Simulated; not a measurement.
# NbRu3: which structure is lowest, part 2 of 3

2 trial structures of NbRu3 are relaxed, then compared.

DFT PBE, scalar-relativistic, plane waves, PAW.

### 5 Quick check of gap, pressure and forces (candidate B)

input.yaml

```yaml
crystal:
  lattice:
    - [5.5604396221, 0.0, 0.0]
    - [-2.780219811, 4.8154819689, 0.0]
    - [0.0, 0.0, 4.38105983]
  atoms:
    - { symbol: Nb, position: [0.33333333, 0.66666667, 0.75] }
    - { symbol: Nb, position: [0.66666667, 0.33333333, 0.25] }
    - { symbol: Ru, position: [0.16473082, 0.32946164, 0.25] }
    - { symbol: Ru, position: [0.16473082, 0.83526918, 0.25] }
    - { symbol: Ru, position: [0.67053836, 0.83526918, 0.25] }
    - { symbol: Ru, position: [0.83526918, 0.67053836, 0.75] }
    - { symbol: Ru, position: [0.83526918, 0.16473082, 0.75] }
    - { symbol: Ru, position: [0.32946164, 0.16473082, 0.75] }
basis:
  ecutwfc: 420
kpoints:
  mp_grid: { grid: [6, 6, 4] }
hamiltonian:
  xc: pbe
scf:
  occupations: { method: gaussian, width: 0.1 }
  lower_state_search: "off"
output:
  forces: true
  stress: true
  eigenvalues: true
```

Run with:

```console
> dft run input.yaml --threads 1 --pin off --max-ram 2560MiB --backend cpu --events-out ev --progress --plain --runs-dir out
```

The log of the run (excerpt; [...] marks lines left out):

```text
[...]
SCF converged after 6 iterations
Free energy (F): -44377.814778 eV
[...]
E sigma→0 (E₀):  -44377.785398 eV
Entropy (-TS):   -0.058760 eV (-7.345 meV/atom)
Fermi energy:    21.644488 eV
[...]
--- Forces (eV/Å), atoms counted from 1 ---
  atom   1  Nb    -0.00000000    -0.00000000     0.00000000
  atom   2  Nb     0.00000000     0.00000000     0.00000000
  atom   3  Ru     0.00000000     0.05991821     0.00000000
[...]
  atom   5  Ru    -0.05189069    -0.02995911     0.00000000
  atom   6  Ru    -0.00000000    -0.05991821     0.00000000
  atom   7  Ru    -0.05189069     0.02995911     0.00000000
  atom   8  Ru     0.05189069     0.02995911     0.00000000
[...]
--- Stress (GPa, compression-positive) ---
        2.100259       0.000000       0.000000
        0.000000       2.100259       0.000000
        0.000000       0.000000       1.476064
  P = ⅓ Tr σ = 1.8922 GPa (18.922 kbar)
--- Band table (eV; the first three rows and the last of 21) ---
[...]
```

It took 2.6 s on 1 thread of AMD EPYC 9B45 (Zen 5), shared host; peak memory 0.53 GiB.

Read-out: pressure 1.9 GPa, largest force 0.06 eV/Å, gap on this mesh none (metal). The gap decides the next run's mesh: 12×12×8 points.

### 6 Full relaxation (candidate B)

input.yaml, as its differences from that of step 5:

```diff
@@ -17,3 +17,3 @@
 kpoints:
-  mp_grid: { grid: [6, 6, 4] }
+  mp_grid: { grid: [12, 12, 8] }
 hamiltonian:
@@ -22,3 +22,2 @@
   occupations: { method: gaussian, width: 0.1 }
-  lower_state_search: "off"
 output:
@@ -27 +26,6 @@
   eigenvalues: true
+relax:
+  adjacent_minimum: "off"
+  f_tol: 0.01
+  max_steps: 80
+  cell: { stress_tol: 0.05 }
```

Run with:

```console
> dft run input.yaml --threads 1 --pin off --max-ram 2560MiB --backend cpu --events-out ev --progress --plain --runs-dir out
```

The log of the run:

```text
Warning: RAYON_NUM_THREADS=1 ignored (pool sized by the plan → 1); use --threads N
Engine: dft, x86_64-unknown-linux-gnu
Pseudopotentials: kind: paw
Pseudopotential: Nb, paw, valence charge 13, recommended cutoff 420 eV (normal), Nb.paw
Pseudopotential: Ru, paw, valence charge 16, recommended cutoff 420 eV (normal), Ru.paw
Functional definition: PBE
  parameter kappa = 0.804
  parameter beta = 0.06672455060314922
  exchange = pbe_x(kappa = kappa, mu = beta*pi^2/3)
  correlation = pbe_c(beta = beta)
Crystal: 8 atoms, lattice volume = 117.308 Å³
Basis set: ecut = 420 eV, 2307 PW (Γ), exchange–correlation on 80×80×60 points (8 copies of the dense FFT grid, shifted against one another)
Bands: 74, of which v1, the nominal top of the filled ones, is band 61 counted from 1 (60 counted from 0)
Symmetry: 24 space group operations
Space group: P63/mmc (ITA 194), of the structure as read, at distance tolerance 4.9e-5 Å
k-points: 95 of 1152
Non-local potential: Nb, projectors of the file, l = 0: 3, l = 1: 2, l = 2: 2, l = 3: 1
Non-local potential: Ru, projectors of the file, l = 0: 3, l = 1: 2, l = 2: 2, l = 3: 1
PAW form: soft (Blöchl's): semilocal exchange-correlation on the pseudo side does not see the compensation charge
PAW one-centre angular grid: Nb, 590 points (default); XC on 64 Gauss nodes
PAW one-centre angular grid: Ru, 590 points (default); XC on 64 Gauss nodes
Initial density: superposition of atomic densities (neutral atoms: chi_scale 0, normalization atom), corrected by the library's trained network
Initial wavefunctions: pseudopotential atomic-orbital guess
Functional: x = pbe(κ = 0.804, μ = 0.2195149727645171), c = pbe(β = 0.06672455060314922)
SCF iter   1: F=—  HF=-44377.732783 eV  |F-HF|=—  |Δ(HF+E_count)|=         —  Δρ=9.26e-3  dr2=5.56e-2  ethr=1.77e-3  ⟨swp⟩=5.0  Hψ=21376  notcnv=0
preconditioner: auto → Kerker (q_TF=auto, 2.746 Å⁻¹)  [metal: Δε(μ)=0.005 eV  Ē_g=4.604 eV  σ=0.100 eV  W_gap=0.03  n_scr=44 (ndim 8)  ℏωp=26.1 eV  f_vac=0.000  D(μ)=12.00/eV (n_scr^D=148)]
SCF iter   2: F=—  HF=-44377.734632 eV  |F-HF|=—  |Δ(HF+E_count)|=   1.85e-3  Δρ=5.14e-3  dr2=1.52e-2  ethr=4.55e-5  ⟨swp⟩=2.0  Hψ=9089  notcnv=0  defer=3
SCF iter   3: F=—  HF=-44377.734783 eV  |F-HF|=—  |Δ(HF+E_count)|=   1.51e-4  Δρ=7.13e-4  dr2=3.24e-4  ethr=1.24e-5  ⟨swp⟩=2.0  Hψ=8988  notcnv=0  defer=3
SCF iter   4: F=—  HF=-44377.734774 eV  |F-HF|=—  |Δ(HF+E_count)|=   9.29e-6  Δρ=1.49e-4  dr2=1.68e-5  ethr=2.66e-7  ⟨swp⟩=2.4  Hψ=12204  notcnv=0  defer=3
SCF iter   5: F=—  HF=-44377.734685 eV  |F-HF|=—  |Δ(HF+E_count)|=   8.82e-5  Δρ=4.60e-5  dr2=2.44e-6  ethr=1.38e-8  ⟨swp⟩=2.0  Hψ=9420  notcnv=0  defer=3
SCF iter   6: F=-44377.734685 eV  HF=-44377.734685 eV  |F-HF|=1.21e-9  |Δ(HF+E_count)|=   4.88e-8  Δρ=9.08e-6  dr2=5.97e-8  ethr=8.20e-11  ⟨swp⟩=6.3  Hψ=29683  notcnv=0
SCF 1 converged in 6 iterations: F = -44377.734685 eV  dr2 = 5.97e-8
relax step   1: F+E_penalty+E_count = -44377.73468536 eV  Δ(F+E_penalty+E_count) = +0.000e0 eV  max|allowed force component| = 1.757e-1 eV/Å  Δτ_max = 0.0000 Å  P = +2.080 GPa  Ω = 117.308 Å³  (6 SCF iters, dr2 threshold 1.00e-7 eV, accepted)
Crystal: 8 atoms, lattice volume = 119.540 Å³
Basis set: ecut = 420 eV, 2319 PW (Γ), exchange–correlation on 80×80×60 points (8 copies of the dense FFT grid, shifted against one another)
Initial density: handed on by an earlier stage of this run
Initial wavefunctions: those handed on with the density
iter 1 solved again at ethr=2.18e-5 eV; its pass at ethr=3.10e-3 eV (dr2=2.66e-2 eV) is discarded
SCF iter   1: F=—  HF=-44377.734625 eV  |F-HF|=—  |Δ(HF+E_count)|=         —  Δρ=3.81e-3  dr2=2.83e-2  ethr=2.18e-5  ⟨swp⟩=1.2  Hψ=27368  notcnv=0
preconditioner: auto → Kerker (q_TF=auto, 2.738 Å⁻¹)  [metal: Δε(μ)=0.002 eV  Ē_g=4.507 eV  σ=0.100 eV  W_gap=0.01  n_scr=44 (ndim 8)  ℏωp=25.9 eV  f_vac=0.000  D(μ)=12.55/eV (n_scr^D=150)]
SCF iter   2: F=—  HF=-44377.732479 eV  |F-HF|=—  |Δ(HF+E_count)|=   2.15e-3  Δρ=1.86e-3  dr2=6.37e-3  ethr=2.18e-5  ⟨swp⟩=1.0  Hψ=7032  notcnv=0
SCF iter   3: F=—  HF=-44377.731974 eV  |F-HF|=—  |Δ(HF+E_count)|=   5.05e-4  Δρ=3.01e-4  dr2=5.19e-5  ethr=5.22e-6  ⟨swp⟩=1.8  Hψ=7355  notcnv=0
SCF iter   4: F=—  HF=-44377.731913 eV  |F-HF|=—  |Δ(HF+E_count)|=   6.04e-5  Δρ=5.18e-5  dr2=4.59e-6  ethr=4.25e-8  ⟨swp⟩=2.1  Hψ=12745  notcnv=0
iter 5 did not close the SCF: its close was put off for the readings that it lacked (scf_convergence_deferred on its scf_iter line)
SCF iter   5: F=-44377.731912 eV  HF=-44377.731913 eV  |F-HF|=4.82e-7  |Δ(HF+E_count)|=   3.60e-7  Δρ=2.08e-5  dr2=7.02e-7  ethr=3.76e-9  ⟨swp⟩=2.0  Hψ=9674  notcnv=0
SCF iter   6: F=-44377.731913 eV  HF=-44377.731913 eV  |F-HF|=2.38e-8  |Δ(HF+E_count)|=   1.18e-7  Δρ=4.23e-6  dr2=3.59e-8  ethr=5.75e-10  ⟨swp⟩=2.2  Hψ=22946  notcnv=0
the search or the solves at the SCF's close seem to have found levels that the self-consistency loop had missed (the run counts 1). By its estimate they hold under 1e-12 electrons; where the run keeps them, the occupations were computed again with them
SCF 2 converged in 6 iterations: F = -44377.731913 eV  dr2 = 3.59e-8
relax step   2: F+E_penalty+E_count = -44377.73191260 eV  Δ(F+E_penalty+E_count) = +2.773e-3 eV  max|allowed force component| = 5.049e-2 eV/Å  Δτ_max = 0.0128 Å  P = -2.909 GPa  Ω = 119.540 Å³  energy of the carried Pulay correction = -7.986e-4 eV  (6 SCF iters, dr2 threshold 8.00e-7 eV, rejected (line search))
Crystal: 8 atoms, lattice volume = 118.264 Å³
iter 1 solved again at ethr=9.64e-6 eV; its pass at ethr=3.10e-3 eV (dr2=1.18e-2 eV) is discarded
SCF iter   1: F=—  HF=-44377.746191 eV  |F-HF|=—  |Δ(HF+E_count)|=         —  Δρ=2.20e-3  dr2=1.13e-2  ethr=9.64e-6  ⟨swp⟩=1.0  Hψ=27295  notcnv=0
preconditioner: auto → Kerker (q_TF=auto, 2.742 Å⁻¹)  [metal: Δε(μ)=0.005 eV  Ē_g=4.560 eV  σ=0.100 eV  W_gap=0.03  n_scr=44 (ndim 8)  ℏωp=26.0 eV  f_vac=0.000  D(μ)=12.77/eV (n_scr^D=150)]
SCF iter   2: F=—  HF=-44377.745359 eV  |F-HF|=—  |Δ(HF+E_count)|=   8.32e-4  Δρ=1.05e-3  dr2=2.71e-3  ethr=9.30e-6  ⟨swp⟩=1.0  Hψ=7031  notcnv=0
SCF iter   3: F=—  HF=-44377.745125 eV  |F-HF|=—  |Δ(HF+E_count)|=   2.34e-4  Δρ=1.60e-4  dr2=2.23e-5  ethr=2.22e-6  ⟨swp⟩=1.7  Hψ=7255  notcnv=0
SCF iter   4: F=—  HF=-44377.745045 eV  |F-HF|=—  |Δ(HF+E_count)|=   8.02e-5  Δρ=2.50e-5  dr2=4.00e-7  ethr=1.83e-8  ⟨swp⟩=2.1  Hψ=12808  notcnv=0
SCF iter   5: F=—  HF=-44377.745045 eV  |F-HF|=—  |Δ(HF+E_count)|=   1.96e-7  Δρ=9.87e-6  dr2=1.65e-7  ethr=3.28e-10  ⟨swp⟩=2.0  Hψ=9700  notcnv=0
SCF iter   6: F=—  HF=-44377.745045 eV  |F-HF|=—  |Δ(HF+E_count)|=   1.19e-8  Δρ=3.23e-6  dr2=1.82e-8  ethr=1.35e-10  ⟨swp⟩=1.1  Hψ=7037  notcnv=0
SCF iter   7: F=—  HF=-44377.745045 eV  |F-HF|=—  |Δ(HF+E_count)|=   1.06e-9  Δρ=9.19e-7  dr2=1.72e-9  ethr=1.49e-11  ⟨swp⟩=1.1  Hψ=7040  notcnv=0
SCF iter   8: F=-44377.745045 eV  HF=-44377.745045 eV  |F-HF|=7.28e-12  |Δ(HF+E_count)|=  1.16e-10  Δρ=1.24e-7  dr2=2.62e-11  ethr=1.00e-12  ⟨swp⟩=3.1  Hψ=26181  notcnv=0
SCF 3 converged in 8 iterations: F = -44377.745045 eV  dr2 = 2.62e-11
relax step   3: F+E_penalty+E_count = -44377.74504473 eV  Δ(F+E_penalty+E_count) = -1.036e-2 eV  max|allowed force component| = 1.050e-2 eV/Å  Δτ_max = 0.0091 Å  P = -0.144 GPa  Ω = 118.264 Å³  energy of the carried Pulay correction = -3.440e-4 eV  (8 SCF iters, accepted)
[... 12 lines left out ...]
relax step   4: F+E_penalty+E_count = -44377.74511951 eV  Δ(F+E_penalty+E_count) = -7.478e-5 eV  max|allowed force component| = 4.204e-3 eV/Å  Δτ_max = 0.0004 Å  P = -0.039 GPa  Ω = 118.219 Å³  energy of the carried Pulay correction = -3.276e-4 eV  (6 SCF iters, dr2 threshold 1.48e-7 eV, accepted)
[... 12 lines left out ...]
relax step   5: F+E_penalty+E_count = -44377.74513716 eV  Δ(F+E_penalty+E_count) = -1.765e-5 eV  max|allowed force component| = 1.916e-6 eV/Å  Δτ_max = 0.0003 Å  P = -0.003 GPa  Ω = 118.205 Å³  energy of the carried Pulay correction = -3.226e-4 eV  (6 SCF iters, dr2 threshold 2.29e-8 eV, accepted)
Initial wavefunctions: pseudopotential atomic-orbital guess (no wavefunctions were taken with the density)
iter 1 solved again at ethr=9.10e-8 eV; its pass at ethr=3.10e-3 eV (dr2=1.11e-4 eV) is discarded
SCF iter   1: F=—  HF=-44377.745533 eV  |F-HF|=—  |Δ(HF+E_count)|=         —  Δρ=2.40e-5  dr2=7.77e-8  ethr=9.10e-8  ⟨swp⟩=3.0  Hψ=40676  notcnv=0
preconditioner: auto → Kerker (q_TF=auto, 2.743 Å⁻¹)  [metal: Δε(μ)=0.000 eV  Ē_g=4.566 eV  σ=0.100 eV  W_gap=0.00  n_scr=44 (ndim 8)  ℏωp=26.0 eV  f_vac=0.000  D(μ)=12.62/eV (n_scr^D=150)]
SCF iter   2: F=—  HF=-44377.745451 eV  |F-HF|=—  |Δ(HF+E_count)|=   8.20e-5  Δρ=1.24e-5  dr2=1.91e-8  ethr=6.37e-11  ⟨swp⟩=2.1  Hψ=12859  notcnv=0
SCF iter   3: F=—  HF=-44377.745451 eV  |F-HF|=—  |Δ(HF+E_count)|=   1.21e-7  Δρ=9.55e-7  dr2=1.67e-10  ethr=1.57e-11  ⟨swp⟩=3.0  Hψ=12859  notcnv=0
iter 4 did not close the SCF: its close was put off for the readings that it lacked (scf_convergence_deferred on its scf_iter line)
SCF iter   4: F=-44377.745451 eV  HF=-44377.745451 eV  |F-HF|=7.28e-12  |Δ(HF+E_count)|=  3.06e-10  Δρ=1.72e-7  dr2=9.00e-12  ethr=1.00e-12  ⟨swp⟩=1.0  Hψ=7030  notcnv=0
iter 5 did not close the SCF: its close was put off for the readings that it lacked (scf_convergence_deferred on its scf_iter line)
SCF iter   5: F=-44377.745451 eV  HF=-44377.745451 eV  |F-HF|=1.46e-11  |Δ(HF+E_count)|=  2.18e-11  Δρ=3.13e-8  dr2=6.26e-13  ethr=1.00e-12  ⟨swp⟩=1.0  Hψ=7030  notcnv=0
iter 6 did not close the SCF: its close was put off for the readings that it lacked (scf_convergence_deferred on its scf_iter line)
SCF iter   6: F=-44377.745451 eV  HF=-44377.745451 eV  |F-HF|=1.46e-11  |Δ(HF+E_count)|=    0.00e0  Δρ=4.98e-9  dr2=1.62e-14  ethr=1.00e-12  ⟨swp⟩=1.0  Hψ=7030  notcnv=0
iter 7 did not close the SCF: its close was put off for the readings that it lacked (scf_convergence_deferred on its scf_iter line)
SCF iter   7: F=-44377.745451 eV  HF=-44377.745451 eV  |F-HF|=1.46e-11  |Δ(HF+E_count)|=  7.28e-12  Δρ=1.41e-9  dr2=2.15e-15  ethr=1.00e-12  ⟨swp⟩=1.0  Hψ=7030  notcnv=0
SCF iter   8: F=-44377.745451 eV  HF=-44377.745451 eV  |F-HF|=0.00e0  |Δ(HF+E_count)|=    0.00e0  Δρ=3.69e-10  dr2=1.22e-16  ethr=1.00e-12  ⟨swp⟩=2.0  Hψ=14745  notcnv=0
SCF 6 converged in 8 iterations: F = -44377.745451 eV  dr2 = 1.22e-16
relax step   6: F+E_penalty+E_count = -44377.74545092 eV  Δ(F+E_penalty+E_count) = -3.138e-4 eV  max|allowed force component| = 1.229e-5 eV/Å  Δτ_max = 0.0000 Å  P = -0.007 GPa  Ω = 118.205 Å³  stress off target by 1.17e-2 GPa  SCF on the basis re-selected at this cell (its energy is not comparable with the rows above)  (8 SCF iters)
basis re-selected at this cell: Δ(F+E_penalty+E_count) = -3.138e-4 eV, ΔP = -0.003 GPa vs the last step (what re-selecting the basis moved, of the pressure what is left beyond the Pulay correction that the steps carried, after the strain that the cell walked since its last selection, with what the two solves' SCF thresholds leave and, on support functions, any second-order correction that the steps lacked; it is no measure of the basis error at this ecutwfc). This SCF's stress stands 1.17e-2 GPa from its target on what of the cell is left free (relax.cell.stress_tol is 5.00e-2 GPa) and its largest allowed force component is 1.23e-5 eV/Å (relax.f_tol is 1.00e-2 eV/Å): within both
SCF converged after 8 iterations
Free energy (F): -44377.745451 eV
Harris-Foulkes:  -44377.745451 eV  (|F-HF|=0.00e0)
Internal energy: -44377.682365 eV  (E = F + TS)
E sigma→0 (E₀):  -44377.713908 eV
Entropy (-TS):   -0.063086 eV (-7.886 meV/atom)
Fermi energy:    21.433976 eV
--- Per-component energies (eV) ---
  E_band       = -523.261826
  E_kinetic    = 3879.827365
  E_local      = -9376.382350  (includes V_loc(G=0)·N_el)
  E_nonlocal   = 2297.942608
  E_hartree    = 3042.862350
  E_xc         = -1495.826773
  E_vxc        = -1863.066700  (∫ρ·V_xc dr)
  E_paw        = -26912.098688  (= ΣΔE_a)
  E_vpaw       = -1547.306422  (= ΣTr[D̂ρ^β])
  E_aug_tail   = -0.001026  (compensation charges beyond the density's cutoff)
  E_ewald      = -15814.005849
  E_smearing   = -0.063086  (= −TS)
  E_closure    = 0.000000  (closes the sum)
  Σ components = -44377.745451   (vs F -44377.745451, Δ=0.00e0)
--- Forces (eV/Å), atoms counted from 1 ---
  atom   1  Nb    -0.00000000     0.00000000     0.00000000
  atom   2  Nb     0.00000000    -0.00000000    -0.00000000
  atom   3  Ru    -0.00000000    -0.00001229    -0.00000000
  atom   4  Ru    -0.00001065     0.00000615     0.00000000
  atom   5  Ru     0.00001065     0.00000615    -0.00000000
  atom   6  Ru     0.00000000     0.00001229     0.00000000
  atom   7  Ru     0.00001065    -0.00000615     0.00000000
  atom   8  Ru    -0.00001065    -0.00000615     0.00000000
  max |Σ_I F_I| component: 4.62e-18 eV/Å
--- Stress (GPa, compression-positive) ---
       -0.011746      -0.000000       0.000000
       -0.000000      -0.011746       0.000000
        0.000000       0.000000       0.003673
  P = ⅓ Tr σ = -0.0066 GPa (-0.066 kbar)
--- Band table (eV; the first three rows and the last of 95) ---
  k-point 0: bands = ["-51.0592", "-50.9774", "-50.9774", "-50.9563", "-50.9272", "-50.9272", "-33.2673", "-33.2638", "-21.3695", "-21.3409", "-21.1911", "-21.1446", "-21.1446", "-21.1326", "-21.1326", "-21.0847", "-21.0847", "-20.9510", "-20.8473", "-20.8473", "-20.7602", "-20.7602", "-20.7527", "-20.7440", "-20.7440", "-20.7234", "-9.3757", "-9.3757", "-9.3657", "-9.3521", "-9.3521", "-9.3423", "14.2663", "16.1509", "16.2364", "16.2364", "16.2952", "16.8701", "16.8701", "16.8747", "16.8928", "16.8928", "17.0808", "18.9123", "19.2692", "19.2692", "19.6644", "19.6644", "19.6888", "20.1189", "20.2138", "20.2138", "20.4359", "20.4359", "20.4829", "20.4829", "20.5243", "20.5243", "20.8488", "20.8488", "20.8612", "21.5656", "22.9614", "23.2300", "23.3375", "23.4353", "24.0827", "24.0827", "24.4604", "24.4604", "24.5704", "24.5704", "25.2406", "25.2406"]
  k-point 1: bands = ["-51.0553", "-50.9755", "-50.9755", "-50.9603", "-50.9291", "-50.9291", "-33.2673", "-33.2641", "-21.3573", "-21.3412", "-21.2118", "-21.2118", "-21.1856", "-21.1092", "-21.1092", "-21.0510", "-21.0510", "-20.9425", "-20.8400", "-20.8400", "-20.7698", "-20.7607", "-20.7607", "-20.7404", "-20.7404", "-20.7322", "-9.3739", "-9.3739", "-9.3657", "-9.3520", "-9.3520", "-9.3451", "14.4373", "16.1958", "16.3121", "16.3121", "16.3364", "16.3364", "16.3693", "16.4834", "17.5696", "17.5696", "17.5910", "18.9426", "18.9426", "19.0330", "19.0769", "19.6047", "19.6047", "19.7267", "19.7267", "19.9311", "20.2622", "20.2622", "20.4446", "20.4446", "21.0595", "21.0595", "21.5222", "21.5701", "21.5701", "21.6741", "22.7440", "22.9182", "23.2216", "23.3259", "24.0937", "24.0937", "24.4468", "24.4468", "24.5331", "24.5331", "24.9357", "24.9357"]
  k-point 2: bands = ["-51.0442", "-50.9715", "-50.9700", "-50.9700", "-50.9346", "-50.9346", "-33.2674", "-33.2650", "-21.3409", "-21.3348", "-21.2600", "-21.2600", "-21.1643", "-21.1643", "-21.1573", "-20.9621", "-20.9621", "-20.9182", "-20.8285", "-20.8285", "-20.8201", "-20.7619", "-20.7619", "-20.7572", "-20.7358", "-20.7358", "-9.3692", "-9.3692", "-9.3659", "-9.3520", "-9.3520", "-9.3517", "14.9183", "16.0392", "16.0392", "16.1711", "16.3658", "16.4989", "16.4989", "16.5520", "18.0626", "18.0908", "18.0908", "18.1099", "18.1099", "18.2239", "19.3884", "19.5381", "19.5381", "19.7020", "19.9011", "19.9011", "20.1426", "20.1426", "20.4914", "20.4914", "21.2711", "21.4539", "21.4539", "21.9686", "22.4019", "22.6562", "22.6562", "22.8492", "23.0911", "23.2928", "24.0847", "24.0847", "24.1027", "24.1027", "24.3688", "24.3688", "24.5885", "24.5885"]
  k-point 94: bands = ["-50.9820", "-50.9820", "-50.9783", "-50.9783", "-50.9523", "-50.9523", "-33.2683", "-33.2683", "-21.2232", "-21.2232", "-21.2163", "-21.2163", "-21.1843", "-21.1843", "-20.9973", "-20.9973", "-20.9630", "-20.9630", "-20.8731", "-20.8731", "-20.8625", "-20.8625", "-20.7830", "-20.7830", "-20.7702", "-20.7702", "-9.3922", "-9.3922", "-9.3804", "-9.3804", "-9.3519", "-9.3519", "17.1155", "17.1155", "17.1628", "17.1628", "17.3255", "17.3255", "17.6182", "17.6182", "18.1981", "18.1981", "18.4782", "18.4782", "18.5934", "18.5934", "18.7448", "18.7448", "19.1135", "19.1135", "19.2252", "19.2252", "19.4397", "19.4397", "19.5299", "19.5299", "20.5587", "20.5587", "20.8888", "20.8888", "21.0311", "21.0311", "21.3629", "21.3629", "22.7361", "22.7361", "23.6670", "23.6670", "23.7650", "23.7650", "24.1669", "24.1669", "24.4969", "24.4969"]
--- Relaxed structure (5 steps of the walk, 4 accepted, 1 SCFs on fresh bases) ---
  F+E_penalty+E_count = -44377.74545092 eV   max|allowed force component| = 1.229e-5 eV/Å   (the final SCF, on the basis selected at the relaxed cell)
  cell:  # Å, volume = 118.2048 Å³
    - [5.575915747874296, -2.8947956742448745e-11, 0.0]
    - [-2.7879578739120783, 4.828884687035321, 0.0]
    - [0.0, 0.0, 4.390075324883707]
  atoms:
    - { symbol: Nb, position: [0.33333333333333326, 0.6666666666666665, 0.75] }
    - { symbol: Nb, position: [0.6666666666666665, 0.33333333333333326, 0.25] }
    - { symbol: Ru, position: [0.16573881420143005, 0.3314776284028601, 0.25] }
    - { symbol: Ru, position: [0.16573881420143, 0.8342611857985698, 0.25] }
    - { symbol: Ru, position: [0.6685223715971398, 0.8342611857985699, 0.25] }
    - { symbol: Ru, position: [0.83426118579857, 0.6685223715971398, 0.75] }
    - { symbol: Ru, position: [0.83426118579857, 0.16573881420143005, 0.75] }
    - { symbol: Ru, position: [0.3314776284028601, 0.16573881420143005, 0.75] }
```

It took 80 s on 1 thread of AMD EPYC 9B45 (Zen 5), shared host; peak memory 0.88 GiB.

The steps of the relaxation:

| step | E - E(step 1) (eV/cell) | largest force component (eV/Å) | pressure (GPa) | volume (Å³) |
| --- | --- | --- | --- | --- |
| 1 | 0.0000 | 0.1757 | 2.08 | 117.31 |
| 2 | 0.0028 | 0.0505 | -2.91 | 119.54 |
| 3 | -0.0104 | 0.0105 | -0.14 | 118.26 |
| 4 | -0.0104 | 0.0042 | -0.04 | 118.22 |
| 5 | -0.0105 | 0.0000 | 0.00 | 118.20 |
| 6 | -0.0108 | 0.0000 | -0.01 | 118.20 |

Step 1 is the start. Step 6 repeats the geometry before it on a plane-wave basis chosen anew for that cell, so its energy need not be comparable with the rows above. Step 2 was tried and not accepted.

|  | before | after | change |
| --- | --- | --- | --- |
| a (Å) | 5.560 | 5.576 | +0.3 % |
| b (Å) | 5.560 | 5.576 | +0.3 % |
| c (Å) | 4.381 | 4.390 | +0.2 % |
| volume (Å³/atom) | 14.66 | 14.78 | +0.8 % |
| shortest distance (Å) | 2.705 | 2.717 | +0.4 % |
| space group (0.01 Å) | P6_3/mmc | P6_3/mmc | same |

The run keeps the 24 symmetry operations of the start, so it could not have lowered the symmetry.

(Continued in part 3 of 3.)
